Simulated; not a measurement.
# MoS2: Al on a Mo site, part 2 of 4

What does Al on a Mo site do to the electrons of MoS2 (R3m host)? The defect is relaxed in a supercell and its densities are compared with the perfect crystal's.

DFT PBE, scalar-relativistic, plane waves, PAW. Earlier steps stand in the parts before.

**4. The neutral defect**

Contents of input.yaml:

```yaml
crystal:
  lattice:
    - [6.32, -1.0e-06, 0.0]
    - [0.0, 10.94656, 0.0]
    - [-1.58, -0.912213, 12.3]
  atoms:
    - { symbol: Al, position: [-0.0002793283, -0.0039010698, -0.0008086124], spin: 0.2 }
    - { symbol: Mo, position: [0.5002361646, -0.0041499999, -0.0003159091] }
    - { symbol: Mo, position: [0.2534686824, 0.2541880881, -0.0001946553] }
    - { symbol: Mo, position: [0.3751202101, 0.1250062318, 0.500483273] }
    - { symbol: Mo, position: [0.7468881362, 0.2541536973, -0.0001736855] }
    - { symbol: Mo, position: [0.8747983038, 0.1249127268, 0.5004223755] }
    - { symbol: Mo, position: [0.5000353709, 0.5024160089, 1.9667e-05] }
    - { symbol: Mo, position: [0.6249449931, 0.3752013587, 0.5006258886] }
    - { symbol: Mo, position: [0.0001314984, 0.5017521551, 2.745e-07] }
    - { symbol: Mo, position: [0.1250120033, 0.3749943528, 0.5004162645] }
    - { symbol: Mo, position: [0.7482303651, 0.7461569362, -0.0001794052] }
    - { symbol: Mo, position: [0.875058154, 0.6248572758, 0.5004616175] }
    - { symbol: Mo, position: [0.2516946847, 0.7461383141, -1.84726e-05] }
    - { symbol: Mo, position: [0.3751708903, 0.6250462863, 0.5004540638] }
    - { symbol: Mo, position: [0.1251419579, 0.8747032214, 0.5002587685] }
    - { symbol: Mo, position: [0.6248582157, 0.8747654921, 0.5003213623] }
    - { symbol: S, position: [0.092997886, 0.0310146592, 0.3733222795] }
    - { symbol: S, position: [0.5928396878, 0.0308132534, 0.3731159305] }
    - { symbol: S, position: [0.3431225104, 0.281046267, 0.3732781985] }
    - { symbol: S, position: [0.4683406241, 0.1554838214, 0.8735180723] }
    - { symbol: S, position: [0.8424650216, 0.2811138947, 0.3733074958] }
    - { symbol: S, position: [0.9689513712, 0.1572189452, 0.8760380597], spin: 0.2 }
    - { symbol: S, position: [0.5930264902, 0.5310667361, 0.3731954346] }
    - { symbol: S, position: [0.7176402403, 0.4082451904, 0.8730302425] }
    - { symbol: S, position: [0.0930497538, 0.5310293054, 0.3732224366] }
    - { symbol: S, position: [0.2186076209, 0.4082459705, 0.8729814619] }
    - { symbol: S, position: [0.8427027745, 0.7809541726, 0.3731355837] }
    - { symbol: S, position: [0.9679804049, 0.6563606478, 0.8720240136] }
    - { symbol: S, position: [0.3432464693, 0.7808139328, 0.3729758891] }
    - { symbol: S, position: [0.4677127374, 0.6557392986, 0.871954993] }
    - { symbol: S, position: [0.2172720531, 0.9043215652, 0.8733850136], spin: 0.2 }
    - { symbol: S, position: [0.7183160338, 0.9039219798, 0.8730025205], spin: 0.2 }
    - { symbol: S, position: [0.1570607633, 0.0520635019, 0.6276610548] }
    - { symbol: S, position: [0.657086213, 0.0521546407, 0.6278177101] }
    - { symbol: S, position: [0.4070180221, 0.3023503886, 0.6279602707] }
    - { symbol: S, position: [0.5319722279, 0.1762730274, 0.1260000114] }
    - { symbol: S, position: [0.9071195463, 0.3022675394, 0.6277763097] }
    - { symbol: S, position: [0.0312503922, 0.1777279019, 0.123207691], spin: 0.2 }
    - { symbol: S, position: [0.6570541992, 0.5525315154, 0.6279490626] }
    - { symbol: S, position: [0.7815320875, 0.4292982291, 0.1270368326] }
    - { symbol: S, position: [0.157323416, 0.5522811542, 0.6277221185] }
    - { symbol: S, position: [0.2826254456, 0.4293371642, 0.1270635864] }
    - { symbol: S, position: [0.9072511755, 0.8022794108, 0.627604725] }
    - { symbol: S, position: [0.0321770988, 0.6778677277, 0.1279860811] }
    - { symbol: S, position: [0.4072713023, 0.8024101475, 0.6278320044] }
    - { symbol: S, position: [0.5323733696, 0.6773138604, 0.1281670966] }
    - { symbol: S, position: [0.281456893, 0.925483909, 0.1262473472], spin: 0.2 }
    - { symbol: S, position: [0.7829384409, 0.9255595897, 0.1263191735], spin: 0.2 }
magnetization:
  spin_polarized: true
basis:
  ecutwfc: 420
  fft_grid_basis: typed
kpoints:
  mp_grid: { grid: [2, 1, 1] }
hamiltonian:
  xc: pbe
  pseudopotentials: { kind: paw }
scf:
  occupations: { method: gaussian, width: 0.05 }
output:
  forces: true
  stress: false
  eigenvalues: true
  bader: true
  write_density: true
  volumetric_format: npy
  populations: true
```

Started as:

```console
dft run input.yaml --threads 4 --pin off --max-ram 10240MiB --backend cpu --events-out ev --progress --plain --runs-dir out
```

Standard output:

```text
Warning: RAYON_NUM_THREADS=4 ignored (pool sized by the plan → 4); use --threads N
Engine: dft, aarch64-unknown-linux-gnu
Pseudopotentials: kind: paw
Pseudopotential: Al, paw, valence charge 3, recommended cutoff 420 eV (normal), Al.paw
Pseudopotential: Mo, paw, valence charge 14, recommended cutoff 420 eV (normal), Mo.paw
Pseudopotential: S, paw, valence charge 6, recommended cutoff 420 eV (normal), S.paw
Functional definition: PBE
  parameter kappa = 0.804
  parameter beta = 0.06672455060314922
  exchange = pbe_x(kappa = kappa, mu = beta*pi^2/3)
  correlation = pbe_c(beta = beta)
Crystal: 48 atoms, lattice volume = 850.942 Å³
Basis set: ecut = 420 eV, 16681 PW (Γ), exchange–correlation on 90×150×180 points (8 copies of the dense FFT grid, shifted against one another)
Bands: 252, of which v1, the nominal top of the filled ones, is band 203 counted from 1 (202 counted from 0)
Symmetry: 1 space group operations
Space group: P1 (ITA 1), of the structure as read, at distance tolerance 9.5e-5 Å
Magnetic group: BNS 1.1 (UNI 1), of the structure as read, at distance tolerance 9.5e-5 Å
k-points: 2
Non-local potential: Al, projectors of the file, l = 0: 2, l = 1: 2, l = 2: 1
Non-local potential: Mo, projectors of the file, l = 0: 3, l = 1: 2, l = 2: 2, l = 3: 1
Non-local potential: S, projectors of the file, l = 0: 2, l = 1: 2, l = 2: 2
PAW form: soft (Blöchl's): semilocal exchange-correlation on the pseudo side does not see the compensation charge
PAW one-centre angular grid: Al, 110 points (default); XC on 64 Gauss nodes
PAW one-centre angular grid: Mo, 590 points (default); XC on 64 Gauss nodes
PAW one-centre angular grid: S, 110 points (default); XC on 64 Gauss nodes
Starting moments: Σ|m| = 1.4 μB on 7 of 48 sites
Initial wavefunctions: pseudopotential atomic-orbital guess
Functional: x = pbe(κ = 0.804, μ = 0.2195149727645171), c = pbe(β = 0.06672455060314922)
SCF iter   1: F=—  HF=-103797.419345 eV  |F-HF|=—  |Δ(HF+E_count)|=         —  Δρ=4.35e-2 (↑4.29e-2 ↓4.35e-2)  dr2=1.02e2  dr2_m=4.51e-2  M=0.000 μB ∫|m|=0.128 μB  β_m=0.30  ethr=3.10e-3  ⟨swp⟩=6.0  Hψ=3946  notcnv=0
Mixer restart at iter 1: flushing history
preconditioner: auto → Resta (q_TF=auto, 2.411 Å⁻¹)  ε∞=7.2  [insulator: Δε(μ)=0.239 eV  Ē_g=8.623 eV  σ=0.050 eV  W_gap=1.00  n_scr=208 (ndim 8)  ℏωp=21.5 eV  f_vac=0.000  D(μ)=0.07/eV (n_scr^D=0)  ε∞_Penn≈7.2]
spin=Collinear: Resta preconditioning applied to the charge; magnetization (m = ρ↑ − ρ↓) channel mixes plain (no charge-response kernel on spin).
SCF iter   2: F=—  HF=-103784.050863 eV  |F-HF|=—  |Δ(HF+E_count)|=    1.34e1  Δρ=2.13e-2 (↑2.08e-2 ↓2.13e-2)  dr2=1.83e1  dr2_m=2.24e-2  M=0.000 μB ∫|m|=0.110 μB  β_m=0.40  ethr=3.10e-3  ⟨swp⟩=3.0  Hψ=1941  notcnv=0  defer=168
[... 12 lines left out ...]
SCF iter  15: F=—  HF=-103782.128020 eV  |F-HF|=—  |Δ(HF+E_count)|=   4.65e-7  Δρ=2.48e-6 (↑2.48e-6 ↓2.48e-6)  dr2=5.90e-7  dr2_m=4.95e-12  M=0.000 μB ∫|m|=0.000 μB  β_m=0.51  ethr=3.06e-10  ⟨swp⟩=2.0  Hψ=1446  notcnv=0  defer=180
SCF iter  16: F=—  HF=-103782.128020 eV  |F-HF|=—  |Δ(HF+E_count)|=   6.59e-8  Δρ=1.25e-6 (↑1.23e-6 ↓1.25e-6)  dr2=1.11e-7  dr2_m=2.83e-12  M=0.000 μB ∫|m|=0.000 μB  β_m=0.57  ethr=1.46e-10  ⟨swp⟩=2.0  Hψ=1220  notcnv=0  defer=180
SCF iter  17: F=-103782.128020 eV  HF=-103782.128020 eV  |F-HF|=1.31e-8  |Δ(HF+E_count)|=   5.62e-8  Δρ=7.05e-7 (↑6.99e-7 ↓7.05e-7)  dr2=3.80e-8  dr2_m=5.61e-13  M=0.000 μB ∫|m|=0.000 μB  ethr=2.47e-11  ⟨swp⟩=10.5  Hψ=4497  notcnv=0
SCF 1 converged in 17 iterations: F = -103782.128020 eV  dr2 = 3.80e-8
WARN: the starting moments were not kept: the SCF closed with an absolute magnetisation of 3.4e-6 μB, where they sum to 1.4 μB in size (7 sites). That is at most 0.1 of that sum. Measured as dr2_m measures the in/out step, that magnetisation stands 2.9e-13 eV from none, at or under the dr2_threshold of 1.0e-7 eV: it is no larger than a step whose dr2_m would equal this threshold. The system may hold no moment; this SCF shows only that its start led to no more than that. To try another start: raise the starting moments (crystal.atoms[].spin, magnetization.per_species, magnetization.initial_magnetization, or on a non-collinear deck that types none of these the spinor_matrix: blocks that start its atoms; where the total moment is fixed, keep their sum and leave initial_magnetization as it is; typed ones take the place of any that the run laid by itself, positive ones on a crystal's lanthanoids without a Hubbard term where scf.initial_density.shell_occupations: [] is typed) or, if the notice of its spin-set hold's release reads "site moments contracting" or "site moments show no strong build", lengthen the hold (scf.mixing.spin_hold: { on: { confirm: 4 } }). Each may lead to a state that holds a moment. A second SCF, from the converged charge density, with the starting moments and any scf.initial_density.shell_occupations laid on it anew, would have followed, and was not run: the deck does not ask for one (magnetization.retry_lost_moments is false, the default). To let it run, set magnetization.retry_lost_moments: true and run the deck again, where that key's refused combinations let it; where memory then withholds it, that run's warning says so.
SCF converged after 17 iterations
Magnetization: 0.0000 μB (202.5000 up, 202.5000 down)
Absolute magnetization: 0.0000 μB (∫|ρ↑−ρ↓|, with the PAW one-centre terms)
Spin contamination: 0.0000 ħ² per cell (⟨S²⟩ above its minimum at these occupations)
Per-site moments (μB) at R_I (Å): [(-3.5453455250345136e-8, 0.9816222501293141), (1.1319300822842826e-8, 0.9859265317290588), (4.011734660571628e-8, 0.9832164640391666), (-6.284279010477421e-9, 0.9913337727462204), (-3.5292352901372636e-9, 0.9832173274551747), (1.117197678036702e-9, 0.9909871838612115), (-3.472978052676039e-8, 0.9851699897284498), (-2.9514388329856413e-9, 0.9909321779166103), (7.789798568491547e-8, 0.98921965215564), (3.2291304167854965e-9, 0.9910564821601852), (4.3203128557884663e-7, 0.9851259561285277), (2.351808350447103e-10, 0.9910098560631055), (4.0307319693441606e-7, 0.9847091987034794), (-1.4376753593601187e-8, 0.9911065406187064), (5.521055504025764e-9, 0.9909130714541047), (5.737328752001762e-9, 0.9905376954863492), (-3.111083745194467e-9, 0.9909871838612115), (-2.6711321967633183e-9, 0.9913615650651724), (-1.0300472329153743e-9, 0.9910564821601852), (-1.5730008971351277e-8, 0.9908999272311275), (-3.94230955922994e-9, 0.9909321779166103), (-4.382571792680266e-8, 0.9912217662555777), (-1.7820278849453274e-9, 0.9911065406187064), (-2.7697094466355744e-8, 0.9832173274551747), (-1.532226095400488e-9, 0.9910098560631055), (-2.744895163560512e-8, 0.9832164640391666), (-5.323333844526483e-9, 0.9905376954863492), (-8.85986047023577e-8, 0.98921965215564), (-5.258342575356857e-9, 0.9913817985300085), (-7.332997990863977e-8, 0.9847091987034794), (-6.923200436087175e-8, 0.9816222501293141), (-7.542039630414779e-8, 0.9849782115650485), (-3.018968892163316e-9, 0.991439146965804), (-2.204978132804933e-9, 0.9913708709091716), (-3.813048957657665e-9, 0.9916615853516361), (-1.2720420760160605e-8, 0.990943956963716), (-3.766916349153526e-9, 0.9914890784307062), (-3.436531147940115e-8, 0.9903064255814517), (-1.548585785673051e-9, 0.991488456233176), (-2.7048365881810918e-8, 0.9842123718234634), (-3.6325597230026744e-9, 0.9911211154071955), (-2.851882405474624e-8, 0.9843696309506008), (-6.889546813362525e-9, 0.9909130714541047), (-8.798888161208677e-8, 0.9893462498892363), (-4.750302813411116e-9, 0.9909150386279313), (-7.379637889909128e-8, 0.9853266340050822), (-6.91041638086214e-8, 0.9859265317290588), (-7.057941702821152e-8, 0.9849729957375991)]
Free energy (F): -103782.128020 eV
Harris-Foulkes:  -103782.128020 eV  (|F-HF|=1.31e-8)
Internal energy: -103782.128018 eV  (E = F + TS)
E sigma→0 (E₀):  -103782.128019 eV
Entropy (-TS):   -0.000002 eV (-0.000 meV/atom)
Fermi energy:    10.510480 eV
--- Per-component energies (eV) ---
  E_band       = -2332.766593
  E_kinetic    = 10094.501621
  E_local      = -30196.136199  (includes V_loc(G=0)·N_el)
  E_nonlocal   = 3055.423112
  E_hartree    = 11657.534007
  E_xc         = -5917.776040
  E_vxc        = -6287.444098  (∫ρ·V_xc dr)
  E_paw        = -67691.340304  (= ΣΔE_a)
  E_vpaw       = -2314.163593  (= ΣTr[D̂ρ^β])
  E_aug_tail   = 0.000594  (compensation charges beyond the density's cutoff)
  E_ewald      = -24784.334809
  E_smearing   = -0.000002  (= −TS)
  E_closure    = 0.000000  (closes the sum)
  Σ components = -103782.128020   (vs F -103782.128020, Δ=0.00e0)
--- Forces (eV/Å), atoms counted from 1 ---
  atom   1  Al     0.00459844     0.00291026     0.04943950
  atom   2  Mo    -0.00898363    -0.04774133    -0.02386752
  atom   3  Mo    -0.00790180    -0.01014825    -0.00868130
  atom   4  Mo     0.00235450     0.00414539     0.00829706
  atom   5  Mo     0.00199099    -0.00388463    -0.00627052
  atom   6  Mo    -0.00158879     0.00102651     0.00859324
  atom   7  Mo    -0.00011545     0.04050147     0.00427806
  atom   8  Mo     0.00017613    -0.00098241     0.00809655
  atom   9  Mo    -0.00221452    -0.00766406     0.00104695
  atom  10  Mo     0.00027082    -0.00250927     0.00534724
  atom  11  Mo     0.03528296    -0.00921849     0.00167721
  atom  12  Mo     0.00092555    -0.00224502     0.00452327
  atom  13  Mo    -0.02102736     0.00393541     0.00049879
  atom  14  Mo    -0.00238197    -0.00221700     0.00554647
  atom  15  Mo     0.00031562    -0.00202764     0.00865886
  atom  16  Mo     0.00075246     0.00456778     0.00844295
  atom  17  S      0.00019092    -0.00008560     0.00350597
  atom  18  S      0.00047634    -0.00233544    -0.00045147
  atom  19  S      0.00101069     0.00044247     0.00497400
  atom  20  S     -0.00066224     0.01494021    -0.01580954
  atom  21  S     -0.00151946     0.00067385     0.00620408
  atom  22  S      0.00275002    -0.01854726     0.01444838
  atom  23  S      0.00068368    -0.00082976    -0.00083428
  atom  24  S     -0.00260224     0.00495915     0.00333573
  atom  25  S     -0.00038423     0.00026923     0.00051891
  atom  26  S      0.00371609     0.00316877     0.00742827
  atom  27  S     -0.00120179    -0.00134770    -0.00149226
  atom  28  S     -0.00173209     0.00483589     0.00887425
  atom  29  S      0.00128465    -0.00094173    -0.00028454
  atom  30  S     -0.00158979    -0.00560240     0.01413900
  atom  31  S     -0.01556075     0.00253746     0.00096596
  atom  32  S      0.01510230     0.00464506     0.01687641
  atom  33  S     -0.00084224     0.00328081    -0.01695841
  atom  34  S     -0.00035539     0.00159878    -0.01535322
  atom  35  S      0.00003524     0.00009874    -0.01705157
  atom  36  S     -0.00150202     0.01729702     0.01934662
  atom  37  S     -0.00034774     0.00161104    -0.01789137
  atom  38  S      0.00394782    -0.02910819     0.00266363
  atom  39  S      0.00143266    -0.00110495    -0.01229146
  atom  40  S     -0.00296024     0.00240839    -0.00628205
  atom  41  S     -0.00096322    -0.00063430    -0.01176944
  atom  42  S      0.00410611     0.00202414    -0.00629810
  atom  43  S     -0.00067368     0.00126925    -0.01144045
  atom  44  S     -0.00229960     0.00781926    -0.00950226
  atom  45  S      0.00004380     0.00055213    -0.01052479
  atom  46  S     -0.00117656    -0.00101095    -0.01567799
  atom  47  S     -0.02468686     0.00911599     0.00089868
  atom  48  S      0.02383187     0.00955145    -0.00989851
  max |Σ_I F_I| component: 5.98e-6 eV/Å
--- Band table (eV) ---
[... 4 lines left out ...]
--- Löwdin populations: 48 sites ---
  site symbol       q [e]    m [muB]
     0     Al      2.6334    -0.0000
     1     Mo     13.5603    -0.0000
     2     Mo     13.6461     0.0000
     3     Mo     13.6707    -0.0000
     4     Mo     13.6466    -0.0000
     5     Mo     13.6704     0.0000
     6     Mo     13.6932    -0.0000
     7     Mo     13.6722    -0.0000
     8     Mo     13.6842     0.0000
     9     Mo     13.6715     0.0000
    10     Mo     13.6561     0.0000
    11     Mo     13.6723     0.0000
    12     Mo     13.6563     0.0000
    13     Mo     13.6727    -0.0000
    14     Mo     13.6702     0.0000
    15     Mo     13.6705     0.0000
    16      S      6.0448    -0.0000
    17      S      6.0488    -0.0000
    18      S      6.0536    -0.0000
    19      S      6.0624    -0.0000
    20      S      6.0534    -0.0000
    21      S      6.1374    -0.0000
    22      S      6.0567    -0.0000
    23      S      6.0482    -0.0000
    24      S      6.0567    -0.0000
    25      S      6.0477    -0.0000
    26      S      6.0514    -0.0000
    27      S      6.0530    -0.0000
    28      S      6.0519    -0.0000
    29      S      6.0330    -0.0000
    30      S      6.1336    -0.0000
    31      S      6.1323    -0.0000
    32      S      6.0528    -0.0000
    33      S      6.0534    -0.0000
    34      S      6.0620    -0.0000
    35      S      6.0648    -0.0000
    36      S      6.0556    -0.0000
    37      S      6.1397    -0.0000
    38      S      6.0606    -0.0000
    39      S      6.0523    -0.0000
    40      S      6.0593    -0.0000
    41      S      6.0524    -0.0000
    42      S      6.0508    -0.0000
    43      S      6.0569    -0.0000
    44      S      6.0495    -0.0000
    45      S      6.0371    -0.0000
    46      S      6.1357    -0.0000
    47      S      6.1366    -0.0000
  spilling = 0.008071 (of n_electrons = 405.000000)
--- Bader charges: 48 sites ---
  site symbol  charge [e]  shift [e]    m [muB]
     0     Al      2.2799     0.0001     0.0000
     1     Mo      1.3207     0.0020     0.0000
     2     Mo      1.2610     0.0021     0.0000
     3     Mo      1.2343     0.0020     0.0000
     4     Mo      1.2608     0.0021     0.0000
     5     Mo      1.2349     0.0020     0.0000
     6     Mo      1.2219     0.0021     0.0000
     7     Mo      1.2325     0.0020     0.0000
     8     Mo      1.2259     0.0020     0.0000
     9     Mo      1.2332     0.0020     0.0000
    10     Mo      1.2361     0.0020     0.0000
    11     Mo      1.2328     0.0020     0.0000
    12     Mo      1.2364     0.0020     0.0000
    13     Mo      1.2318     0.0020     0.0000
    14     Mo      1.2348     0.0020     0.0000
    15     Mo      1.2341     0.0020     0.0000
    16      S     -0.6040     0.0010     0.0000
    17      S     -0.6058     0.0010     0.0000
    18      S     -0.6101     0.0010     0.0000
    19      S     -0.6231     0.0010     0.0000
    20      S     -0.6094     0.0010     0.0000
    21      S     -0.8223     0.0007     0.0000
    22      S     -0.6133     0.0010     0.0000
    23      S     -0.6148     0.0010     0.0000
    24      S     -0.6127     0.0010     0.0000
    25      S     -0.6147     0.0010     0.0000
    26      S     -0.6085     0.0010     0.0000
    27      S     -0.6168     0.0010     0.0000
    28      S     -0.6085     0.0010     0.0000
    29      S     -0.6072     0.0011     0.0000
    30      S     -0.8417     0.0007     0.0000
    31      S     -0.8382     0.0007     0.0000
    32      S     -0.6075     0.0010     0.0000
    33      S     -0.6077     0.0010     0.0000
    34      S     -0.6148     0.0010     0.0000
    35      S     -0.6242     0.0010     0.0000
    36      S     -0.6096     0.0010     0.0000
    37      S     -0.8224     0.0007     0.0000
    38      S     -0.6142     0.0010     0.0000
    39      S     -0.6160     0.0010     0.0000
    40      S     -0.6138     0.0010     0.0000
    41      S     -0.6161     0.0010     0.0000
    42      S     -0.6066     0.0010     0.0000
    43      S     -0.6180     0.0010     0.0000
    44      S     -0.6056     0.0010     0.0000
    45      S     -0.6079     0.0011     0.0000
    46      S     -0.8364     0.0007     0.0000
    47      S     -0.8391     0.0007     0.0000
  estimated error of the sums over rays = 4.8e-4 e
```

Run time: 2.4 min. Hardware: 4 threads of Arm Neoverse V2, shared host; peak memory 3.5 GiB.

Density of the defect cell less that of the perfect one in a lattice plane of the grid's cell (edges 6.32 and 10.95 Å, at 0.000 of the third edge), which holds Al and Mo.

Ten even steps from '0' (-6.28 e/Å³) to '9' (0.61 e/Å³):
```
25899999999985
88999999999998
99999999999999
99888899988889
99899999999989
99999999999999
99999999999999
99999999999999
99999999999999
99999999999999
88999988899998
99999999999999
99999999999999
99999999999999
99899999999989
99888899988889
99989999999899
88899999999988
25889888889885
01789999999871
```
Columns run along the first of these edges and rows up along the second, over one cell in 14 and 20 even steps from the bottom left corner. Atoms in the plane (fractional): Al at (1.00, 1.00), Mo at (0.50, 1.00), Mo at (0.25, 0.25), Mo at (0.75, 0.25), Mo at (0.50, 0.50), Mo at (0.00, 0.50), Mo at (0.75, 0.75), Mo at (0.25, 0.75).

[end of part 2 of 4]
